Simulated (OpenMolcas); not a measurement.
# Os⁶⁺ among point charges: CASSCF and CASPT2 levels and susceptibility, part 2 of 2

Aim: the splitting of the states of Os⁶⁺ in the field of 2 point charges, its lowest levels with spin-orbit coupling and its magnetic susceptibility.

OpenMolcas 26.06; ANO-RCC-VDZP, DKH2, active space 2 electrons in 5 orbitals (5d), orbitals: per spin and parity. Surroundings: 2 point charges of -1 e arranged as a linear pair (D∞h), 1.82 Å from the ion. Earlier steps stand in the parts before.

## 6. CASPT2: IPEA 0.25, imaginary shift 0.1 (closed shells correlated: 5s 5p)

File a.inp:

```
>>> COPY JOB001 $Project.JobIph
&CASPT2
Multistate=10 1 2 3 4 5 6 7 8 9 10
NoMult
Frozen=14 16
IPEA=0.25
Imaginary=0.1
MaxIter=60
WThr=0.0 0.3 0.05
PrWF=0.5
NoMix
>>> COPY JOB002 $Project.JobIph
&CASPT2
Multistate=15 1 2 3 4 5 6 7 8 9 10 11 12 13 14 15
NoMult
Frozen=14 16
IPEA=0.25
Imaginary=0.1
MaxIter=60
WThr=0.0 0.3 0.05
PrWF=0.5
NoMix
```

Log:

```text
Orbital specifications:
      -----------------------

      Symmetry species                           1   2
                                                ag  au
      Frozen orbitals                           14  16
      Inactive orbitals                          1   3
      Active orbitals                            5   0
      Secondary orbitals                        16  13
      Deleted orbitals                           0   0
      Number of basis functions                 36  32
Type of calculation                        SS-CASPT2
      Fock operator                              state-specific
      IPEA shift                                 0.25
      Real shift                                 0.00
      Imaginary shift                            0.10
      The input orbitals will be transformed to quasi-canonical
Reference energy:      -17233.2062051786
      E2 (Non-variational):      -0.1558798735
      Shift correction:          -0.0000450326
      E2 (Variational):          -0.1559249061
      Total energy:          -17233.3621300847
      Residual norm:              0.0000001425
      Reference weight:           0.97520
      Contributions to the CASPT2 correlation energy
      Active & Virtual Only:         -0.0038341867
      One Inactive Excited:          -0.0547539448
      Two Inactive Excited:          -0.0972917420
Reference energy:      -17233.2058289453
      E2 (Non-variational):      -0.1540354400
      Shift correction:          -0.0000445379
      E2 (Variational):          -0.1540799779
      Total energy:          -17233.3599089232
      Residual norm:              0.0000001143
      Reference weight:           0.97548
      Contributions to the CASPT2 correlation energy
      Active & Virtual Only:         -0.0024547737
      One Inactive Excited:          -0.0556073795
      Two Inactive Excited:          -0.0959732868
::    CASPT2 Root  1     Total energy: -17233.36213008
::    CASPT2 Root  2     Total energy: -17233.35990892
::    CASPT2 Root  3     Total energy: -17233.35990878
::    CASPT2 Root  4     Total energy: -17233.34644843
::    CASPT2 Root  5     Total energy: -17233.34644843
::    CASPT2 Root  6     Total energy: -17233.33063583
::    CASPT2 Root  7     Total energy: -17233.33063457
::    CASPT2 Root  8     Total energy: -17233.30011872
::    CASPT2 Root  9     Total energy: -17233.25049604
::    CASPT2 Root 10     Total energy: -17233.25049603
Orbital specifications:
      -----------------------

      Symmetry species                           1   2
                                                ag  au
      Frozen orbitals                           14  16
      Inactive orbitals                          1   3
      Active orbitals                            5   0
      Secondary orbitals                        16  13
      Deleted orbitals                           0   0
      Number of basis functions                 36  32
Type of calculation                        SS-CASPT2
      Fock operator                              state-specific
      IPEA shift                                 0.25
      Real shift                                 0.00
      Imaginary shift                            0.10
      The input orbitals will be transformed to quasi-canonical
Reference energy:      -17233.1619844302
      E2 (Non-variational):      -0.1611142038
      Shift correction:          -0.0000591301
      E2 (Variational):          -0.1611733339
      Total energy:          -17233.3231577640
      Residual norm:              0.0000002619
      Reference weight:           0.97315
      Contributions to the CASPT2 correlation energy
      Active & Virtual Only:         -0.0077543751
      One Inactive Excited:          -0.0522201089
      Two Inactive Excited:          -0.1011397198
Reference energy:      -17233.1589344328
      E2 (Non-variational):      -0.1577972898
      Shift correction:          -0.0000454127
      E2 (Variational):          -0.1578427025
      Total energy:          -17233.3167771353
      Residual norm:              0.0000001089
      Reference weight:           0.97493
      Contributions to the CASPT2 correlation energy
      Active & Virtual Only:         -0.0037779929
      One Inactive Excited:          -0.0584859742
      Two Inactive Excited:          -0.0955333227
::    CASPT2 Root  1     Total energy: -17233.32315776
::    CASPT2 Root  2     Total energy: -17233.31677714
::    CASPT2 Root  3     Total energy: -17233.31677714
::    CASPT2 Root  4     Total energy: -17233.30917113
::    CASPT2 Root  5     Total energy: -17233.30917112
::    CASPT2 Root  6     Total energy: -17233.28000582
::    CASPT2 Root  7     Total energy: -17233.28000609
::    CASPT2 Root  8     Total energy: -17233.27682955
::    CASPT2 Root  9     Total energy: -17233.27681199
::    CASPT2 Root 10     Total energy: -17233.24532397
::    CASPT2 Root 11     Total energy: -17233.24529727
::    CASPT2 Root 12     Total energy: -17233.21665433
::    CASPT2 Root 13     Total energy: -17233.21665431
::    CASPT2 Root 14     Total energy: -17233.21196242
::    CASPT2 Root 15     Total energy: -17233.12730115
```

This run took 1.8 s in all on 1 thread of Intel Xeon 6975P-C (Granite Rapids), shared host.

SS-CASPT2: lowest energy less the reference's lowest, -0.1559 hartree; reference weights 0.971 to 0.976.

States without spin-orbit coupling:

| state | degeneracy | E (cm-1) | free-ion L (%) |
| --- | --- | --- | --- |
| 3Sigma | 1 | 0 | F (64) |
| 3Phi | 2 | 488 | F (100) |
| 3Pi | 2 | 3442 | F (88) |
| 3Delta | 2 | 6912 | F (100) |
| 1Sigma | 1 | 8553 | D (89) |
| 1Gamma | 2 | 9954 | G (100) |
| 1Pi | 2 | 11623 | D (94) |
| 3Sigma | 1 | 13610 | P (64) |
| 1Phi | 2 | 18024 | G (100) |
| 1Delta | 2 | 18723 | D (98) |
| 3Pi | 2 | 24501 | P (88) |
| 1Delta | 2 | 25639 | G (98) |
| 1Pi | 2 | 31928 | G (94) |
| 1Sigma | 1 | 32958 | G (91) |
| 1Sigma | 1 | 51539 | S (89) |

With spin-orbit coupling:

| E (cm-1) | Degeneracy | 2S+1 | g |
| --- | --- | --- | --- |
| 0 | 1 | 3 |  |
| 1080 | 2 | 3 | 0.00 0.00 2.41 |
| 3160 | 2 | 3 | 0.00 0.00 1.71 |
| 11310 | 2 | 3 | 0.00 0.00 6.20 |
| 11660 | 2 | 3 | 0.00 0.00 3.22 |
| 13340 | 1 | 3 |  |
| 14220 | 2 | 3 | 0.00 0.00 5.02 |
| 16380 | 2 | 3 | 0.00 0.00 9.13 |
| 16820 | 1 | 3 |  |
| 19250 | 2 | 3 | 0.00 0.00 1.36 |
| 22230 | 1 | 3 |  |
| 22400 | 2 | 3 | 0.00 0.00 4.55 |
| 22840 | 2 | 3 | 0.00 0.00 7.26 |
| 25190 | 2 | 3 | 0.00 0.00 3.13 |
| 26020 | 1 | 1 |  |
| 27230 | 2 | 1 | 0.00 0.00 8.87 |
| 29520 | 2 | 1 | 0.00 0.00 4.56 |
| 29600 | 2 | 3 | 0.00 0.00 2.37 |
| 34250 | 2 | 1 | 0.00 0.00 6.55 |
| 34330 | 1 | 3 |  |
| 35950 | 1 | 3 |  |
| 38480 | 2 | 3 | 0.00 0.00 2.12 |
| 39560 | 2 | 1 | 0.00 0.00 4.18 |
| 45440 | 2 | 3 | 0.00 0.00 5.29 |

Powder χT (cm³ K/mol): 0.00 at 2 K, 0.00 at 5 K, 0.00 at 10 K, 0.00 at 20 K, 0.01 at 50 K, 0.02 at 100 K, 0.02 at 150 K, 0.03 at 200 K, 0.04 at 250 K, 0.05 at 300 K.

## 7. The methods side by side

A. CASSCF
B. SS-CASPT2, IPEA 0.25, imaginary shift 0.1 (closed shells correlated: 5s 5p)

| method | ground state | first state of that spin (cm-1) | first gap with spin-orbit (cm-1) | χT at 300 K |
| --- | --- | --- | --- | --- |
| A | 3Sigma | 3Phi 82.57 | 620.3 | 0.07 |
| B | 3Sigma | 3Phi 487.5 | 1078.6 | 0.05 |

## 8. What came out

What follows sums up all 2 parts.

| quantity | value |
| --- | --- |
| method | SS-CASPT2, IPEA 0.25, imaginary shift 0.1 (closed shells correlated: 5s 5p) |
| spin-free ground state | 3Sigma, 1-fold in its orbital part |
| first state of the same spin within the active space | 3Phi at 488 cm⁻¹ |
| lowest level | 1-fold |
| next level | 1078.6 cm⁻¹ |
| χT at 300 K | 0.05 cm³ K/mol |
| effective moment at 300 K | 0.63 μB |

Cost by method:

| method | time of its own steps | time with the reference |
| --- | --- | --- |
| A. CASSCF | 3.4 s | 3.4 s |
| B. SS-CASPT2, IPEA 0.25, imaginary shift 0.1, +5s 5p | 1.8 s | 5.1 s |

Times are of one thread on a shared host.

What this shows: The spin-free ground state (3Sigma) comes to 64 % from free-ion F terms and keeps the highest spin of the shell. χT at 300 K is 0.05, against 1.00 cm³ K/mol for the spin alone, so spin-orbit coupling lowers it. The field of point charges can differ much from that of real complexes. This is an electrostatic model: the charges have no orbitals.
